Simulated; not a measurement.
**GeP₂H+ (triplet): correlated methods under varied settings**

What do other methods and options give for GeP₂H+ (triplet) at this geometry, and how long do they take?

Computed with an electronic-structure code, Gaussian basis. Level: the settings change from run to run.

36 further runs of the same task are left out: 26 that didn't finish, 10 set aside as unsound or not needed.

### 1 What is computed

The geometry is a PBE0/def2-TZVP stationary point (not a proven minimum) of the parent state, kept for this charge and spin. No spin-orbit coupling is included. The filled d shell of Ge may be among the frozen orbitals whatever the setting's name suggests; the logs give the count.

4 atoms, charge 1, spin multiplicity 3.

Atoms are counted from 1 here; the program's logs count them from 0.

Bond lengths: P1–Ge2 2.163 Å, P1–H4 1.428 Å, Ge2–P3 2.065 Å. Angles: Ge2–P1–H4 88.8°, P1–Ge2–P3 175.6°.

### 2 CCSD on ROHF/cc-pVDZ

in.yaml reads:

```yaml
crystal:
  periodic: [false, false, false]
  atoms:
    - {symbol: P, position_ang: [0.000000, -0.410687, 1.582284]}
    - {symbol: Ge, position_ang: [-0.000002, -0.284038, -0.577259]}
    - {symbol: P, position_ang: [0.000001, -0.321401, -2.641729]}
    - {symbol: H, position_ang: [0.000002, 1.016125, 1.636704]}
basis:
  gaussian: {orbitals: cc-pVDZ}
total_charge: 1
magnetization: {spin_polarized: false, initial_magnetization: 2}
correlation: {method: ccsd, electrons: outside_noble_gas}
scf: {lower_state_search: light}
```

Started as:

```console
dft run in.yaml --threads 1 --pin off --events-out ev --progress --plain --max-ram 2393MiB
```

The program printed, shortened:

```text
Functional definition: HF
  name "HF"
  cite "Fock, Z. Phys. 61, 126 (1930) doi:10.1007/BF01340294"
  parent pbe
[...]
758 factors; integrals over basis functions are off by at most 1.3e-3 eV
[...]
mean field -75023.23447484 eV, -2757.0530143757 hartree, gradient 4.9e-6 eV, S^2 2.000000; 13 other end points of the search recorded, 0 dependent functions left out
[...]
determinant -75023.23447484 eV, -2757.0530143757 hartree, with singles and doubles -75031.74321275 eV, -2757.3657047264 hartree
determinant -75023.10261653 eV, -2757.0481686720 hartree, with singles and doubles -75031.37170327 eV, -2757.3520520047 hartree
determinant -75023.07605952 eV, -2757.0471927199 hartree, with singles and doubles -75031.71817567 eV, -2757.3647846306 hartree
determinant -75022.98556458 eV, -2757.0438670924 hartree, with singles and doubles -75031.76227083 eV, -2757.3664050977 hartree
determinant -75020.66068784 eV, -2756.9584294479 hartree, with singles and doubles -75029.19222748 eV, -2757.2719577467 hartree
determinant -75020.07219687 eV, -2756.9368028037 hartree, with singles and doubles -75028.93988606 eV, -2757.2626843708 hartree
determinant -75023.23447484 eV, -2757.0530143757 hartree, with singles and doubles -75031.76444029 eV, -2757.3664848239 hartree
determinant -75023.10261653 eV, -2757.0481686720 hartree, with singles and doubles -75031.37210981 eV, -2757.3520669448 hartree
determinant -75023.07605952 eV, -2757.0471927199 hartree, with singles and doubles -75031.74683285 eV, -2757.3658377626 hartree
determinant -75022.98556458 eV, -2757.0438670924 hartree, with singles and doubles -75031.76638952 eV, -2757.3665564569 hartree
24 core orbitals not correlated: weight in the atoms' cores, before any rotation towards them, 0.999 or more for the frozen orbitals, at most 0.001 for the correlated occupied ones
reference -75022.98556458 eV, -2757.0438670924 hartree; 8, 6 occupied and 36, 38 virtual orbitals, 758 factors
second order -7.52497089 eV of doubles, -0.23577326 eV of singles
cycle   1  -8.26302373 eV  change   -7.0e-1 eV  update   1.1e-1
[...]
cycle  16  -8.78082491 eV  change    4.5e-6 eV  update   1.2e-5
WARN: these amplitudes may be one of several solutions (largest doubles amplitude 0.12, level shift 0.60 eV)
Total energy: -75031.76638949 eV, -2757.3665564560 hartree
```

Run time: 99 s. Hardware: 1 thread of Intel Xeon at 2.50GHz, shared host.

From the report: correlation -8.7808 eV; T1 0.045; largest double amplitude 0.12. The report flags that the cluster equations may have other roots.

### 3 MP2 on ROHF/cc-pVDZ

Edit in.yaml of step 2 so:

```diff
@@ -11,3 +11,3 @@
 magnetization: {spin_polarized: false, initial_magnetization: 2}
-correlation: {method: ccsd, electrons: outside_noble_gas}
-scf: {lower_state_search: light}
+correlation: {method: mp2, electrons: outside_noble_gas}
+accuracy: high
```

Same command.

The program printed, shortened:

```text
Functional definition: HF
  name "HF"
  cite "Fock, Z. Phys. 61, 126 (1930) doi:10.1007/BF01340294"
  parent pbe
[...]
1377 factors; integrals over basis functions are off by at most 4.4e-9 eV
[...]
mean field -75023.23463073 eV, -2757.0530201043 hartree, gradient 3.8e-8 eV, S^2 2.000000; 8 other end points of the search recorded, 0 dependent functions left out
[...]
24 core orbitals not correlated: weight in the atoms' cores, before any rotation towards them, 0.999 or more for the frozen orbitals, at most 0.001 for the correlated occupied ones
reference -75023.23463073 eV, -2757.0530201043 hartree; 8, 6 occupied and 36, 38 virtual orbitals, 1377 factors
second order -7.17470485 eV of doubles, -0.12725067 eV of singles
Total energy: -75030.53658624 eV, -2757.3213620202 hartree
```

It took 46 s on 1 thread of Intel Xeon at 2.50GHz, shared host; peak memory 0.27 GiB.

### 4 MP2 on ROHF/cc-pVDZ

Edit in.yaml of step 3 so:

```diff
@@ -11,3 +11,2 @@
 magnetization: {spin_polarized: false, initial_magnetization: 2}
-correlation: {method: mp2, electrons: outside_noble_gas}
-accuracy: high
+correlation: {method: mp2, electrons: valence}
```

The command is unchanged.

The program printed, shortened:

```text
Functional definition: HF
  name "HF"
  cite "Fock, Z. Phys. 61, 126 (1930) doi:10.1007/BF01340294"
  parent pbe
[...]
758 factors; integrals over basis functions are off by at most 1.3e-3 eV
[...]
mean field -75023.23447484 eV, -2757.0530143757 hartree, gradient 4.9e-6 eV, S^2 2.000000; 8 other end points of the search recorded, 0 dependent functions left out
[...]
19 core orbitals not correlated: weight in the atoms' cores, before any rotation towards them, 1.000 or more for the frozen orbitals, at most 0.000 for the correlated occupied ones
reference -75023.23447484 eV, -2757.0530143757 hartree; 13, 11 occupied and 36, 38 virtual orbitals, 758 factors
second order -7.71380994 eV of doubles, -0.12760249 eV of singles
Total energy: -75031.07588728 eV, -2757.3411809677 hartree
```

Run time: 33 s. Hardware: 1 thread of Intel Xeon at 2.50GHz, shared host.

### 5 NEVPT4(SD)(10,6)/STO-3G

Edit in.yaml of step 4 so:

```diff
@@ -8,5 +8,5 @@
 basis:
-  gaussian: {orbitals: cc-pVDZ}
+  gaussian: {orbitals: STO-3G}
 total_charge: 1
 magnetization: {spin_polarized: false, initial_magnetization: 2}
-correlation: {method: mp2, electrons: valence}
+correlation: {method: fic_nevpt4_sd, electrons: outside_noble_gas, active_space: {window: {electrons: 10, orbitals: 6}}}
```

Same command.

The program printed, shortened:

```text
Functional definition: HF
  name "HF"
  cite "Fock, Z. Phys. 61, 126 (1930) doi:10.1007/BF01340294"
  parent pbe
[...]
380 factors; integrals over basis functions are off by at most 1.6e-5 eV
[...]
mean field -74175.81680028 eV, -2725.9109892359 hartree, gradient 1.5e-6 eV, S^2 2.000000; 12 other end points of the search recorded, 0 dependent functions left out
reference -74175.81680028 eV, -2725.9109892359 hartree; 32, 30 occupied and 5, 7 virtual orbitals, 380 factors
state -74175.82428624 eV, -2725.9112643397 hartree
state -74175.82428624 eV, -2725.9112643397 hartree; corrected -74179.57001113 eV, -2726.0489171907 hartree
state -74175.61395955 eV, -2725.9035349766 hartree
state -74175.61395955 eV, -2725.9035349766 hartree; corrected -74179.42986822 eV, -2726.0437670338 hartree
state -74175.82428624 eV, -2725.9112643397 hartree; corrected -74179.57001113 eV, -2726.0489171907 hartree
WARN: 2 active orbitals are nearly empty or full. The corrections depend on them more than the energy does, and are more stable in an active space without them
Total energy: -74179.57001113 eV, -2726.0489171907 hartree
```

It took 32 s on 1 thread of Intel Xeon at 2.50GHz, shared host.

From the report: 16 determinants; active occupations 2.00, 2.00, 2.00, 2.00, 1.00, 1.00. The report marks this result as in doubt.

### 6 HF/cc-pVDZ

in.yaml reads:

```yaml
crystal:
  periodic: [false, false, false]
  atoms:
    - {symbol: P, position_ang: [0.000000, -0.410687, 1.582284]}
    - {symbol: Ge, position_ang: [-0.000002, -0.284038, -0.577259]}
    - {symbol: P, position_ang: [0.000001, -0.321401, -2.641729]}
    - {symbol: H, position_ang: [0.000002, 1.016125, 1.636704]}
basis:
  gaussian: {orbitals: cc-pVDZ}
total_charge: 1
magnetization: {spin_polarized: true, initial_magnetization: 2}
hamiltonian: {xc: hf}
scf: {lower_state_search: light}
output: {orbitals: {seedname: orbitals}}
```

The command is unchanged.

The program printed:

```text
Functional definition: HF
  name "HF"
  cite "Fock, Z. Phys. 61, 126 (1930) doi:10.1007/BF01340294"
  parent pbe
  exchange = exact_x
  correlation = 0
758 factors; integrals over basis functions are off by at most 1.3e-3 eV
mean field evaluation 1: about -75022.0333 eV, gradient 9.7e0 eV
mean field evaluation 2: about -75022.0427 eV, gradient 9.7e0 eV
mean field evaluation 4: about -75023.5085 eV, gradient 2.7e0 eV
mean field evaluation 8: about -75023.8663 eV, gradient 2.6e-1 eV
mean field evaluation 16: about -75023.6751 eV, gradient 6.6e-1 eV
mean field evaluation 32: about -75023.4256 eV, gradient 2.8e-1 eV
mean field evaluation 64: about -75023.4981 eV, gradient 2.7e0 eV
mean field -75023.86912440 eV, -2757.0763373166 hartree, gradient 2.3e-5 eV, S^2 2.376822; 4 other end points of the search recorded, 0 dependent functions left out
reference -75023.86912440 eV, -2757.0763373166 hartree; 32, 30 occupied and 36, 38 virtual orbitals, 758 factors
Total energy: -75023.86912440 eV, -2757.0763373166 hartree
```

Run time: 14 s. Hardware: 1 thread of Intel Xeon at 2.50GHz, shared host.

From the report: ⟨S²⟩ of the determinant 2.377 (pure triplet: 2.00).

### 7 BCCD(T)/cc-pVDZ

Edit in.yaml of step 6 so:

```diff
@@ -11,4 +11,5 @@
 magnetization: {spin_polarized: true, initial_magnetization: 2}
-hamiltonian: {xc: hf}
-scf: {lower_state_search: light}
-output: {orbitals: {seedname: orbitals}}
+hamiltonian: {xc: {name: PBE0}}
+correlation: {method: bccd_t, electrons: outside_noble_gas}
+accuracy: high
+scf: {omitted_lower_state_checks: [cluster_reference]}
```

Launched as before.

The program printed, shortened:

```text
Functional definition: PBE0
  name "PBE0"
  cite "Adamo & Barone, J. Chem. Phys. 110, 6158 (1999) doi:10.1063/1.478522"
  cite "Perdew, Burke & Ernzerhof, Phys. Rev. Lett. 77, 3865 (1996) doi:10.1103/PhysRevLett.77.3865"
  parent pbe
[...]
1377 factors; integrals over basis functions are off by at most 4.4e-9 eV
[...]
mean field -75086.88684461 eV, -2759.3921958197 hartree, gradient 3.5e-8 eV, S^2 2.072519; 5 other end points of the search recorded, 0 dependent functions left out
24 core orbitals not correlated: weight in the atoms' cores, before any rotation towards them, 0.999 or more for the frozen orbitals, at most 0.001 for the correlated occupied ones
reference -75023.02443282 eV, -2757.0452954738 hartree; 8, 6 occupied and 36, 38 virtual orbitals, 1377 factors
second order -7.53993280 eV of doubles, -0.33310540 eV of singles
cycle   1  -8.13924334 eV  change   -2.7e-1 eV  update   1.1e-1
[...]
cycle  35  -8.54249422 eV  change   1.8e-10 eV  update   1.3e-9
perturbative correction -0.45102213 eV, -0.0165747577 hartree
Total energy: -75032.01794918 eV, -2757.3758011038 hartree
Checks for a lower state left out: cluster_reference
```

Run time: 56 s. Hardware: 1 thread of Intel Xeon at 2.50GHz, shared host; peak memory 0.33 GiB.

From the report: ⟨S²⟩ of the determinant 2.073 (pure triplet: 2.00); correlation -8.9935 eV; largest double amplitude 0.12.

### 8 MRCISD+Q(4,3)/STO-3G

in.yaml reads:

```yaml
crystal:
  periodic: [false, false, false]
  atoms:
    - {symbol: P, position_ang: [0.000000, -0.410687, 1.582284]}
    - {symbol: Ge, position_ang: [-0.000002, -0.284038, -0.577259]}
    - {symbol: P, position_ang: [0.000001, -0.321401, -2.641729]}
    - {symbol: H, position_ang: [0.000002, 1.016125, 1.636704]}
basis:
  gaussian: {orbitals: STO-3G}
total_charge: 1
magnetization: {spin_polarized: false, initial_magnetization: 2}
correlation: {method: fic_mrcisd_q, electrons: all, active_space: {window: {electrons: 4, orbitals: 3}, states: [{multiplicity: 3, weights: [0.5, 0.5]}]}}
accuracy: high
```

Launched as before.

The program printed, shortened:

```text
Functional definition: HF
  name "HF"
  cite "Fock, Z. Phys. 61, 126 (1930) doi:10.1007/BF01340294"
  parent pbe
[...]
582 factors; integrals over basis functions are off by at most 1.5e-8 eV
[...]
mean field -74175.81689051 eV, -2725.9109925517 hartree, gradient 5.9e-8 eV, S^2 2.000000; 13 other end points of the search recorded, 0 dependent functions left out
reference -74175.81689051 eV, -2725.9109925517 hartree; 32, 30 occupied and 5, 7 virtual orbitals, 582 factors
state -74175.69733171 eV, -2725.9065988470 hartree
state -74175.45495592 eV, -2725.8976917009 hartree
contracted CI cycle   1: correlation 0.00000000 eV, 0.0000000000 hartree, residual 1.21e1 eV
contracted CI cycle   2: correlation -3.48454425 eV, -0.1280546394 hartree, residual 2.92e0 eV
contracted CI cycle   3: correlation -3.74318045 eV, -0.1375593444 hartree, residual 1.20e0 eV
[...]
contracted CI cycle   9: correlation -3.65604108 eV, -0.1343570315 hartree, residual 9.25e-3 eV
contracted CI cycle  10: correlation -3.65604256 eV, -0.1343570858 hartree, residual 3.60e-3 eV
contracted CI cycle  11: correlation -3.65604283 eV, -0.1343570958 hartree, residual 1.44e-3 eV
contracted CI cycle  12: correlation -3.65604287 eV, -0.1343570972 hartree, residual 6.13e-4 eV
contracted CI cycle  13: correlation -3.65604288 eV, -0.1343570975 hartree, residual 2.46e-4 eV
contracted CI cycle  14: correlation -3.65604288 eV, -0.1343570975 hartree, residual 8.77e-5 eV
contracted CI cycle  15: correlation -3.65604288 eV, -0.1343570976 hartree, residual 3.79e-5 eV
contracted CI cycle  16: correlation -3.65604288 eV, -0.1343570976 hartree, residual 1.49e-5 eV
contracted CI cycle  17: correlation -3.65604288 eV, -0.1343570976 hartree, residual 5.93e-6 eV
state -74175.45495592 eV, -2725.8976917009 hartree; corrected -74179.63946314 eV, -2726.0514695047 hartree
Total energy: -74179.85420115 eV, -2726.0593609813 hartree
```

Wall time 19 s (1 thread of Intel Xeon at 2.50GHz, shared host).

From the report: 4 determinants; active occupations (of the averaged states) 1.50, 1.50, 1.00.

### 9 BCCD(T) on UHF/STO-3G

in.yaml reads:

```yaml
crystal:
  periodic: [false, false, false]
  atoms:
    - {symbol: P, position_ang: [0.000000, -0.410687, 1.582284]}
    - {symbol: Ge, position_ang: [-0.000002, -0.284038, -0.577259]}
    - {symbol: P, position_ang: [0.000001, -0.321401, -2.641729]}
    - {symbol: H, position_ang: [0.000002, 1.016125, 1.636704]}
basis:
  gaussian: {orbitals: STO-3G}
total_charge: 1
magnetization: {spin_polarized: true, initial_magnetization: 2}
correlation: {method: bccd_t, electrons: outside_noble_gas}
accuracy: high
scf: {lower_state_search: full}
output: {forces: true}
```

Launched as before.

The program printed, shortened:

```text
Functional definition: HF
  name "HF"
  cite "Fock, Z. Phys. 61, 126 (1930) doi:10.1007/BF01340294"
  parent pbe
[...]
582 factors; integrals over basis functions are off by at most 1.5e-8 eV
[...]
mean field -74176.87918216 eV, -2725.9500310499 hartree, gradient 2.1e-8 eV, S^2 2.511901; 24 other end points of the search recorded, 0 dependent functions left out
determinant -74176.87918216 eV, -2725.9500310499 hartree, with singles and doubles -74179.93259010 eV, -2726.0622417220 hartree
determinant -74176.18044444 eV, -2725.9243529123 hartree, with singles and doubles -74179.26676585 eV, -2726.0377731322 hartree
determinant -74175.82806658 eV, -2725.9114032648 hartree, with singles and doubles -74179.49895116 eV, -2726.0463057848 hartree
determinant -74175.78356116 eV, -2725.9097677208 hartree, with singles and doubles -74179.25904950 eV, -2726.0374895615 hartree
[...]
24 core orbitals not correlated, not the lowest: weight in the atoms' cores, before any rotation towards them, 0.516 or more for the frozen orbitals, at most 0.388 for the correlated occupied ones
reference -74176.87918216 eV, -2725.9500310499 hartree; 8, 6 occupied and 5, 7 virtual orbitals, 582 factors
second order -1.86575535 eV of doubles, -0.00000000 eV of singles
cycle   1  -3.08116142 eV  change   -5.5e-3 eV  update   5.2e-2
[...]
cycle  34  -3.01833128 eV  change  -3.8e-10 eV  update   1.4e-9
perturbative correction -0.13668930 eV, -0.0050232391 hartree
[...]
Total energy: -74180.03420274 eV, -2726.0659759175 hartree
Atom 0 at     0.000000    -0.410687     1.582284 Å, force    -0.000000    -0.036918     0.055445 eV/Å
Atom 1 at    -0.000002    -0.284038    -0.577259 Å, force    -0.000000     0.045522     1.065450 eV/Å
Atom 2 at     0.000001    -0.321401    -2.641729 Å, force     0.000000    -0.073215    -1.255183 eV/Å
Atom 3 at     0.000002     1.016125     1.636704 Å, force     0.000000     0.064612     0.134288 eV/Å
Dipole moment:     0.000000     0.074507    -0.041778 e Å
```

Run time: 41 s. Hardware: 1 thread of Intel Xeon at 2.50GHz, shared host.

From the report: ⟨S²⟩ of the determinant 2.512 (pure triplet: 2.00); correlation -3.1550 eV; largest double amplitude 0.20. The determinant is far from a pure spin state, so its energy mixes those of several spin states (harmless only where they are near-degenerate, as at dissociation).

### 10 CCSD on UHF/cc-pVDZ

Edit in.yaml of step 9 so:

```diff
@@ -8,8 +8,5 @@
 basis:
-  gaussian: {orbitals: STO-3G}
+  gaussian: {orbitals: cc-pVDZ}
 total_charge: 1
 magnetization: {spin_polarized: true, initial_magnetization: 2}
-correlation: {method: bccd_t, electrons: outside_noble_gas}
-accuracy: high
-scf: {lower_state_search: full}
-output: {forces: true}
+correlation: {method: ccsd, electrons: valence}
```

Launched as before.

The program printed, shortened:

```text
Functional definition: HF
  name "HF"
  cite "Fock, Z. Phys. 61, 126 (1930) doi:10.1007/BF01340294"
  parent pbe
[...]
758 factors; integrals over basis functions are off by at most 1.3e-3 eV
[...]
mean field -75023.86912440 eV, -2757.0763373166 hartree, gradient 1.6e-6 eV, S^2 2.376821; 9 other end points of the search recorded, 0 dependent functions left out
determinant -75023.86912440 eV, -2757.0763373166 hartree, with singles and doubles -75032.32443027 eV, -2757.3870640763 hartree
determinant -75023.39427123 eV, -2757.0588867846 hartree, with singles and doubles -75031.87114277 eV, -2757.3704060680 hartree
determinant -75020.95790580 eV, -2756.9693520067 hartree, with singles and doubles -75030.40310823 eV, -2757.3164567937 hartree
determinant -75023.86912440 eV, -2757.0763373166 hartree, with singles and doubles -75032.33232193 eV, -2757.3873540896 hartree
determinant -75023.39427123 eV, -2757.0588867846 hartree, with singles and doubles -75031.88275422 eV, -2757.3708327807 hartree
19 core orbitals not correlated: weight in the atoms' cores, before any rotation towards them, 1.000 or more for the frozen orbitals, at most 0.000 for the correlated occupied ones
reference -75023.86912440 eV, -2757.0763373166 hartree; 13, 11 occupied and 36, 38 virtual orbitals, 758 factors
second order -7.02920649 eV of doubles, -0.00000000 eV of singles
cycle   1  -8.46319280 eV  change    4.7e-6 eV  update   2.6e-6
Total energy: -75032.33231719 eV, -2757.3873539153 hartree
```

It took 1.7 min on 1 thread of Intel Xeon at 2.50GHz, shared host.

From the report: ⟨S²⟩ of the determinant 2.377 (pure triplet: 2.00); correlation -8.4632 eV; T1 0.038; largest double amplitude 0.11.

### 11 The runs in one table

 † marks a result that the program doubts.

```csv
level,correlated,functions,energy (eV),time
CCSD on ROHF/cc-pVDZ †,outside noble gas,68,-75031.7664,99 s
MP2 on ROHF/cc-pVDZ,outside noble gas,68,-75030.5366,46 s
MP2 on ROHF/cc-pVDZ,valence,68,-75031.0759,33 s
"NEVPT4(SD)(10,6)/STO-3G †",outside noble gas,37,-74179.5700,32 s
HF/cc-pVDZ,,68,-75023.8691,14 s
BCCD(T)/cc-pVDZ (on PBE0 orbitals),outside noble gas,68,-75032.0179,56 s
"MRCISD+Q(4,3)/STO-3G (mean of several states)",all,37,-74179.8542,19 s
BCCD(T) on UHF/STO-3G,outside noble gas,37,-74180.0342,41 s
CCSD on UHF/cc-pVDZ,valence,68,-75032.3323,1.7 min
```

### 12 What came out

```
quantity                         value
    runs                             9
quickest              HF/cc-pVDZ, 14 s
 slowest  CCSD on UHF/cc-pVDZ, 1.7 min
```

What this shows: Total energies in different bases, with other cores or another treatment of relativity can't be set against each other. CCSD on UHF/cc-pVDZ took 7 times as long as HF/cc-pVDZ; the jobs differ in more than the method.
